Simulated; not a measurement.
# CoMo2S4 (100): surface energy and levels, part 2 of 3

Aim: for CoMo2S4, relax the bulk, then compute energy, relaxation and work function or band edges of the (100) face.

DFT PBE, scalar-relativistic, plane waves, PAW. The steps go on from the part before.

## 4. Bulk reference on the slab's mesh

Contents of input.yaml:

```yaml
crystal:
  lattice:
    - [3.2026045142, 0.0, 0.0]
    - [0.0, 5.9205341724, 0.0]
    - [1.6013022571, -2.5899059771, 5.6245467206]
  atoms:
    - { symbol: Co, position: [0.0, 0.0, 0.0] }
    - { symbol: Mo, position: [0.2608692676, 0.6823588288, 0.4782614648] }
    - { symbol: Mo, position: [0.7391307324, 0.3176411712, 0.5217385352] }
    - { symbol: S, position: [0.3680626199, 0.9765567683, 0.2638747602] }
    - { symbol: S, position: [0.6319373801, 0.0234432317, 0.7361252398] }
    - { symbol: S, position: [0.0979440938, 0.5717541386, 0.8041118124] }
    - { symbol: S, position: [0.9020559062, 0.4282458614, 0.1958881876] }
basis:
  ecutwfc: 420
kpoints:
  mp_grid: { grid: [11, 6, 6] }
hamiltonian:
  xc: pbe
scf:
  occupations: { method: gaussian, width: 0.1 }
output:
  forces: true
  stress: true
  eigenvalues: true
```

The log of the run (excerpt; [...] marks lines left out):

```text
[...]
SCF converged after 7 iterations
Free energy (F): -18650.824913 eV
[...]
E sigma→0 (E₀):  -18650.815861 eV
Entropy (-TS):   -0.018103 eV (-2.586 meV/atom)
Fermi energy:    13.785764 eV
[...]
--- Forces (eV/Å), atoms counted from 1 ---
  atom   1  Co     0.00000000     0.00000000     0.00000000
  atom   2  Mo     0.00105392    -0.01093925    -0.00144924
  atom   3  Mo    -0.00105392     0.01093925     0.00144924
  atom   4  S      0.00645314    -0.00050318    -0.01134804
  atom   5  S     -0.00645314     0.00050318     0.01134804
  atom   6  S      0.00176377     0.00011342    -0.00115710
  atom   7  S     -0.00176377    -0.00011342     0.00115710
[...]
--- Stress (GPa, compression-positive) ---
        0.007234      -0.005361      -0.002019
       -0.005361      -0.039536       0.021457
       -0.002018       0.021459       0.032276
  P = ⅓ Tr σ = -0.0000 GPa (-0.000 kbar)
--- Band table (eV; the first three rows and the last of 200) ---
[...]
```

Wall time 47 s (1 thread of an Arm CPU, shared host); peak memory 0.8 GiB.

Bulk reference and slab share their plane, in-plane mesh and smearing. Its energy with the smearing taken to zero: -2664.4023 eV/atom.

## 5. The (100) slab

Miller indices refer to the conventional cell of the relaxed bulk, C2/m (No. 12): a = 12.384 Å, b = 3.203 Å, c = 5.921 Å, α = 90.00°, β = 114.72°, γ = 90.00°.

Cut from the relaxed bulk: a (100) slab, 9.0 Å thick as cut, with 15 Å of vacuum; its outer planes are S (top) and S (bottom).

The slab as cut. Its planes from the bottom up:

| plane | atoms per cell | height over the lowest (Å) |
| --- | --- | --- |
| 1 | S | 0.00 |
| 2 | S | 0.38 |
| 3 | Mo2 | 1.71 |
| 4 | S | 3.04 |
| 5 | S | 3.42 |
| 6 | Co | 4.52 |
| 7 | S | 5.62 |
| 8 | S | 6.01 |
| 9 | Mo2 | 7.34 |
| 10 | S | 8.66 |
| 11 | S | 9.05 |

## 6. The slab as cut, atoms at the bulk's places

A dipole layer in the vacuum cancels the field that periodic copies would set up if the slab's two faces differ.

Contents of input.yaml:

```yaml
crystal:
  lattice:
    - [3.2026045142, 0.0, 0.0]
    - [0.0, 5.9205341724, 0.0]
    - [0.0, 0.0, 24.0455289154]
  atoms:
    - { symbol: S, position: [0.0, 0.3425556224, 0.3119082981] }
    - { symbol: S, position: [0.5, 0.8611261672, 0.3278111986] }
    - { symbol: Mo, position: [0.5, 0.4731459115, 0.3779589013] }
    - { symbol: Mo, position: [0.0, 0.0894094422, 0.388128726] }
    - { symbol: S, position: [0.0, 0.7014291865, 0.4382764288] }
    - { symbol: S, position: [0.5, 0.2199997312, 0.4541793293] }
    - { symbol: Co, position: [0.5, 0.5625553537, 0.5] }
    - { symbol: S, position: [0.5, 0.9051109761, 0.5458206707] }
    - { symbol: S, position: [0.0, 0.4236815208, 0.5617235712] }
    - { symbol: Mo, position: [0.0, 0.0357012652, 0.611871274] }
    - { symbol: Mo, position: [0.5, 0.6519647958, 0.6220410987] }
    - { symbol: S, position: [0.5, 0.2639845402, 0.6721888014] }
    - { symbol: S, position: [0.0, 0.7825550849, 0.6880917019] }
basis:
  ecutwfc: 420
kpoints:
  mp_grid: { grid: [11, 6, 1] }
hamiltonian:
  xc: pbe
scf:
  occupations: { method: gaussian, width: 0.1 }
output:
  forces: true
  stress: true
  eigenvalues: true
efield:
  axis: 3
  dipole_correction: true
```

The log of the run:

```text
Warning: RAYON_NUM_THREADS=1 ignored (pool sized by the plan → 1); use --threads N
Engine: dft, aarch64-unknown-linux-gnu
Pseudopotentials: kind: paw
Pseudopotential: S, paw, valence charge 6, recommended cutoff 420 eV (normal), S.paw
Pseudopotential: Mo, paw, valence charge 14, recommended cutoff 420 eV (normal), Mo.paw
Pseudopotential: Co, paw, valence charge 17, recommended cutoff 420 eV (normal), Co.paw
Functional definition: PBE
  parameter kappa = 0.804
  parameter beta = 0.06672455060314922
  exchange = pbe_x(kappa = kappa, mu = beta*pi^2/3)
  correlation = pbe_c(beta = beta)
Crystal: 13 atoms, lattice volume = 455.930 Å³
Basis set: ecut = 420 eV, 8973 PW (Γ), exchange–correlation on 48×80×324 points (8 copies of the dense FFT grid, shifted against one another)
Bands: 74, of which v1, the nominal top of the filled ones, is band 61 counted from 1 (60 counted from 0)
Symmetry: 2 space group operations
k-points: 24 of 66 (time reversal used)
Non-local potential: S, projectors of the file, l = 0: 2, l = 1: 2, l = 2: 2
Non-local potential: Mo, projectors of the file, l = 0: 3, l = 1: 2, l = 2: 2, l = 3: 1
Non-local potential: Co, projectors of the file, l = 0: 3, l = 1: 2, l = 2: 3, l = 3: 1
PAW form: soft (Blöchl's): semilocal exchange-correlation on the pseudo side does not see the compensation charge
PAW one-centre angular grid: S, 110 points (default); XC on 64 Gauss nodes
PAW one-centre angular grid: Mo, 590 points (default); XC on 64 Gauss nodes
PAW one-centre angular grid: Co, 590 points (default); XC on 64 Gauss nodes
Initial density: superposition of atomic densities (neutral atoms: chi_scale 0, normalization atom), corrected by the library's trained network
Initial wavefunctions: pseudopotential atomic-orbital guess
Functional: x = pbe(κ = 0.804, μ = 0.2195149727645171), c = pbe(β = 0.06672455060314922)
SCF iter   1: F=—  HF=-32175.371868 eV  |F-HF|=—  |Δ(HF+E_count)|=         —  Δρ=6.06e-3  dr2=9.96e-2  ethr=1.77e-3  p=0.000 e·Å  D=3.15e-12 V/Å  ΔV_dip=-0.00 eV  dr2_dipole=3.83e-7  V_vac-E_F(+/−)=5.54/5.54 eV  ⟨swp⟩=8.3  Hψ=8546  notcnv=0
efield: sawtooth ramp at fractional position 0.9500 (placed from the atoms, in the widest stretch of the axis that holds none; the zero of the levels goes with the place), width 0.1000; the density the first Hamiltonian is built on has a dipole p = 0.000 e·Å; the dipole correction subtracts the counter field D = 3.15e-12 V/Å, which shifts the + side's vacuum level by -0.00 eV against the − side's; the planar-averaged density in the ramp window peaks in size at 2.6e-5 e/Å³
preconditioner: auto → LDOS  [metal: Δε(μ)=0.023 eV  Ē_g=7.196 eV  σ=0.100 eV  W_gap=0.13  n_scr=70 (ndim 8)  ℏωp=15.7 eV  f_vac=0.509  D(μ)=4.91/eV (n_scr^D=24)  β→1.0]
SCF iter   2: F=—  HF=-32175.379798 eV  |F-HF|=—  |Δ(HF+E_count)|=   7.93e-3  Δρ=3.84e-3  dr2=1.07e-1  ethr=8.23e-5  p=-0.000 e·Å  D=-3.35e-6 V/Å  ΔV_dip=0.00 eV  dr2_dipole=7.80e-8  V_vac-E_F(+/−)=5.74/5.74 eV  ⟨swp⟩=2.0  Hψ=3615  notcnv=0  defer=30
SCF iter   3: F=—  HF=-32175.362492 eV  |F-HF|=—  |Δ(HF+E_count)|=   1.73e-2  Δρ=7.30e-4  dr2=6.70e-3  ethr=8.23e-5  p=-0.000 e·Å  D=-9.05e-6 V/Å  ΔV_dip=0.00 eV  dr2_dipole=8.74e-8  V_vac-E_F(+/−)=5.60/5.60 eV  ⟨swp⟩=2.0  Hψ=2326  notcnv=0  defer=30
SCF iter   4: F=—  HF=-32175.362030 eV  |F-HF|=—  |Δ(HF+E_count)|=   4.62e-4  Δρ=3.14e-4  dr2=4.24e-4  ethr=5.54e-6  p=0.000 e·Å  D=5.09e-6 V/Å  ΔV_dip=-0.00 eV  dr2_dipole=7.66e-10  V_vac-E_F(+/−)=5.63/5.63 eV  ⟨swp⟩=2.8  Hψ=2716  notcnv=0  defer=30
SCF iter   5: F=—  HF=-32175.362026 eV  |F-HF|=—  |Δ(HF+E_count)|=   3.32e-6  Δρ=1.00e-4  dr2=6.40e-5  ethr=3.50e-7  p=-0.000 e·Å  D=-2.34e-6 V/Å  ΔV_dip=0.00 eV  dr2_dipole=1.15e-9  V_vac-E_F(+/−)=5.63/5.63 eV  ⟨swp⟩=2.0  Hψ=2428  notcnv=0  defer=30
SCF iter   6: F=—  HF=-32175.362496 eV  |F-HF|=—  |Δ(HF+E_count)|=   4.69e-4  Δρ=6.46e-5  dr2=2.16e-5  ethr=5.29e-8  p=0.000 e·Å  D=2.39e-6 V/Å  ΔV_dip=-0.00 eV  dr2_dipole=1.77e-9  V_vac-E_F(+/−)=5.63/5.63 eV  ⟨swp⟩=2.0  Hψ=2424  notcnv=0  defer=2
SCF iter   7: F=—  HF=-32175.362508 eV  |F-HF|=—  |Δ(HF+E_count)|=   1.25e-5  Δρ=1.62e-5  dr2=1.91e-6  ethr=1.79e-8  p=-0.000 e·Å  D=-7.76e-7 V/Å  ΔV_dip=0.00 eV  dr2_dipole=6.16e-12  V_vac-E_F(+/−)=5.63/5.63 eV  ⟨swp⟩=2.1  Hψ=2283  notcnv=0  defer=2
SCF iter   8: F=—  HF=-32175.362514 eV  |F-HF|=—  |Δ(HF+E_count)|=   5.29e-6  Δρ=5.77e-6  dr2=1.08e-7  ethr=1.58e-9  p=0.000 e·Å  D=1.86e-7 V/Å  ΔV_dip=-0.00 eV  dr2_dipole=1.04e-11  V_vac-E_F(+/−)=5.63/5.63 eV  ⟨swp⟩=2.0  Hψ=2537  notcnv=0  defer=2
SCF iter   9: F=-32175.362515 eV  HF=-32175.362515 eV  |F-HF|=1.11e-7  |Δ(HF+E_count)|=   1.34e-6  Δρ=1.70e-6  dr2=9.78e-9  ethr=8.26e-11  p=-0.000 e·Å  D=-3.55e-8 V/Å  ΔV_dip=0.00 eV  dr2_dipole=5.43e-12  V_vac-E_F(+/−)=5.63/5.63 eV  ⟨swp⟩=12.1  Hψ=8535  notcnv=0
SCF 1 converged in 9 iterations: F = -32175.362515 eV  dr2 = 9.78e-9
SCF converged after 9 iterations
Free energy (F): -32175.362515 eV
Harris-Foulkes:  -32175.362515 eV  (|F-HF|=1.11e-7)
Internal energy: -32175.334230 eV  (E = F + TS)
E sigma→0 (E₀):  -32175.348372 eV
Entropy (-TS):   -0.028286 eV (-2.176 meV/atom)
Fermi energy:    2.698847 eV
Dipole field:    D = -0.000002 V/Å  (p = -0.000005 e·Å, saw-weighted, corrected)
Work function:   Φ+ = 5.6297 eV   Φ− = 5.6297 eV
Levels:          The Fermi level and band energies are counted from a zero that moves with the ramp; work functions are not
--- Per-component energies (eV) ---
  E_band       = -1979.346103
  E_kinetic    = 3074.966520
  E_local      = -108417.844152  (includes V_loc(G=0)·N_el)
  E_nonlocal   = 1256.722771
  E_hartree    = 52517.609042
  E_xc         = -1670.176309
  E_vxc        = -1821.637954  (∫ρ·V_xc dr)
  E_paw        = -19124.323446  (= ΣΔE_a)
  E_vpaw       = -1106.763149  (= ΣTr[D̂ρ^β])
  E_aug_tail   = 0.000238  (compensation charges beyond the density's cutoff)
  E_efield     = 0.000000  (sawtooth field / dipole correction)
  E_vefield    = 0.000000  (∫n·V_field dr)
  E_ewald      = 40187.711106
  E_smearing   = -0.028286  (= −TS)
  E_closure    = -0.000000  (closes the sum)
  Σ components = -32175.362515   (vs F -32175.362515, Δ=0.00e0)
--- Forces (eV/Å), atoms counted from 1 ---
  atom   1  S      0.00000000     0.32394571    -0.22270020
  atom   2  S      0.00000000     0.07647748     0.86029478
  atom   3  Mo     0.00000000     0.02755758    -0.03966682
  atom   4  Mo     0.00000000    -0.43930445    -0.81843780
  atom   5  S      0.00000000    -0.03749274     0.22343145
  atom   6  S      0.00000000    -0.01011473     0.14467299
  atom   7  Co     0.00000000    -0.00000140    -0.00000125
  atom   8  S      0.00000000     0.01011596    -0.14467209
  atom   9  S      0.00000000     0.03749178    -0.22343088
  atom  10  Mo     0.00000000     0.43930605     0.81843838
  atom  11  Mo     0.00000000    -0.02755735     0.03966577
  atom  12  S      0.00000000    -0.07647839    -0.86029573
  atom  13  S      0.00000000    -0.32394477     0.22269910
  max |Σ_I F_I| component: 2.29e-6 eV/Å
--- Stress (GPa, compression-positive) ---
       -0.183503       0.000000       0.000000
        0.000000      -1.859405      -0.431660
        0.000000      -0.431660      -0.511285
  P = ⅓ Tr σ = -0.8514 GPa (-8.514 kbar)
--- Band table (eV; the first three rows and the last of 24) ---
  k-point 0: bands = ["-92.1464", "-58.6616", "-58.6616", "-58.5697", "-58.5696", "-55.5880", "-55.4949", "-55.3092", "-33.0105", "-33.0104", "-32.7878", "-32.7874", "-32.7858", "-32.7858", "-32.6284", "-32.6281", "-32.5719", "-32.5719", "-32.4289", "-32.4289", "-12.5630", "-11.7275", "-10.9588", "-10.9230", "-10.6048", "-10.4646", "-9.6718", "-9.6140", "-4.3823", "-4.0796", "-4.0252", "-2.9644", "-2.8318", "-2.1995", "-1.9509", "-1.7309", "-1.4884", "-1.4530", "-1.2240", "-1.0661", "-0.9758", "-0.9592", "-0.8546", "-0.4171", "-0.1138", "0.0178", "0.3918", "0.6306", "0.6434", "0.9171", "0.9604", "1.2275", "1.2882", "1.4356", "1.6403", "1.8831", "1.9780", "2.2044", "2.3734", "2.5902", "2.6425", "2.7594", "3.0336", "3.4269", "3.6937", "4.3320", "4.5166", "4.5743", "4.7737", "5.4235", "5.6720", "5.7363", "5.7651", "5.8092"]
  k-point 1: bands = ["-92.1464", "-58.6615", "-58.6614", "-58.5698", "-58.5698", "-55.5880", "-55.4949", "-55.3092", "-33.0055", "-33.0055", "-32.7879", "-32.7875", "-32.7853", "-32.7853", "-32.6292", "-32.6290", "-32.5724", "-32.5724", "-32.4334", "-32.4334", "-12.4861", "-11.6574", "-11.1511", "-10.8643", "-10.6049", "-10.4774", "-9.7152", "-9.6504", "-4.2987", "-4.0710", "-3.7662", "-3.0208", "-2.7179", "-2.2353", "-2.0379", "-1.7650", "-1.5135", "-1.4687", "-1.1959", "-1.1482", "-0.9765", "-0.7738", "-0.6803", "-0.5185", "-0.0440", "-0.0101", "0.2180", "0.4570", "0.5242", "0.8520", "0.9171", "1.3178", "1.3904", "1.4113", "1.6437", "1.7388", "1.9222", "2.0744", "2.4617", "2.4687", "2.6987", "2.7047", "2.9231", "3.3422", "3.6918", "4.3071", "4.5827", "4.6784", "4.7307", "5.1419", "5.3586", "5.7373", "5.7949", "5.8753"]
  k-point 2: bands = ["-92.1464", "-58.6611", "-58.6611", "-58.5702", "-58.5702", "-55.5880", "-55.4949", "-55.3092", "-32.9952", "-32.9951", "-32.7882", "-32.7880", "-32.7842", "-32.7842", "-32.6310", "-32.6308", "-32.5735", "-32.5735", "-32.4426", "-32.4426", "-12.2717", "-11.5007", "-11.4563", "-10.8945", "-10.6121", "-10.5116", "-9.7822", "-9.7300", "-4.1726", "-3.6967", "-3.5879", "-2.8478", "-2.6812", "-2.4236", "-2.1034", "-1.9315", "-1.4474", "-1.4271", "-1.1286", "-1.0121", "-0.9629", "-0.8966", "-0.6208", "-0.4381", "-0.2429", "-0.0668", "0.1210", "0.3320", "0.4558", "0.8133", "0.8217", "1.2856", "1.3499", "1.4237", "1.5769", "1.6694", "1.8147", "1.8906", "2.1913", "2.5279", "2.6163", "2.6437", "2.7677", "3.1975", "3.7224", "4.2517", "4.5335", "4.8518", "4.8788", "4.9588", "4.9631", "5.6875", "5.7609", "6.0112"]
  k-point 23: bands = ["-92.1459", "-58.6052", "-58.6052", "-58.5921", "-58.5921", "-55.5868", "-55.5051", "-55.3084", "-33.0771", "-33.0771", "-33.0301", "-33.0301", "-32.7123", "-32.7120", "-32.6950", "-32.6949", "-32.5579", "-32.5579", "-32.4937", "-32.4937", "-10.9844", "-10.8251", "-10.6359", "-10.5720", "-9.8810", "-9.8615", "-9.1574", "-9.1335", "-4.6597", "-4.1340", "-4.0224", "-3.8373", "-2.8267", "-2.7315", "-2.3970", "-2.2383", "-2.1063", "-1.9122", "-1.6368", "-1.5870", "-1.4330", "-1.2939", "-1.0083", "-0.9881", "-0.6557", "-0.6499", "-0.3427", "-0.3088", "-0.1431", "-0.0569", "0.2051", "0.2088", "0.7874", "0.9213", "1.4242", "1.4901", "1.7372", "1.7793", "1.9395", "2.7822", "3.5889", "3.7722", "4.0956", "4.1522", "4.2811", "4.6654", "4.8542", "5.1260", "5.1892", "5.3176", "5.3595", "5.7074", "5.9320", "6.3304"]
```

Run time: 93 s. Hardware: 1 thread of an Arm CPU, shared host; peak memory 0.91 GiB.

From the log: work function 5.63 eV.

Plane-averaged electrostatic potential energy of an electron across the slab, counted from the Fermi level:

(z (Å), V (eV)): (1.78, 5.63), (2.08, 5.63), (2.67, 5.63), (2.97, 5.63), (3.56, 5.63), (3.86, 5.63), (4.16, 5.63), (4.75, 5.62), (5.05, 5.62), (5.64, 5.54), (5.94, 5.41), (6.23, 5.07), (6.83, 1.89), (7.12, -1.78), (7.72, -6.72), (8.02, -6.63), (8.61, -9.60), (8.91, -14.35), (9.20, -16.78), (9.80, -10.27), (10.09, -7.38), (10.69, -7.74), (10.98, -6.82), (11.28, -5.06), (11.87, -4.12), (12.17, -4.12), (12.76, -5.06), (13.06, -6.82), (13.36, -7.74), (13.95, -7.38), (14.25, -10.27), (14.84, -16.78), (15.14, -14.35), (15.44, -9.60), (16.03, -6.63), (16.33, -6.72), (16.92, -1.78), (17.22, 1.89), (17.81, 5.07), (18.11, 5.41), (18.41, 5.54), (19.00, 5.62), (19.30, 5.62), (19.89, 5.63), (20.19, 5.63), (20.48, 5.63), (21.08, 5.63), (21.37, 5.63), (21.97, 5.63), (22.26, 5.63)

(Part 2 of 3 ends here.)
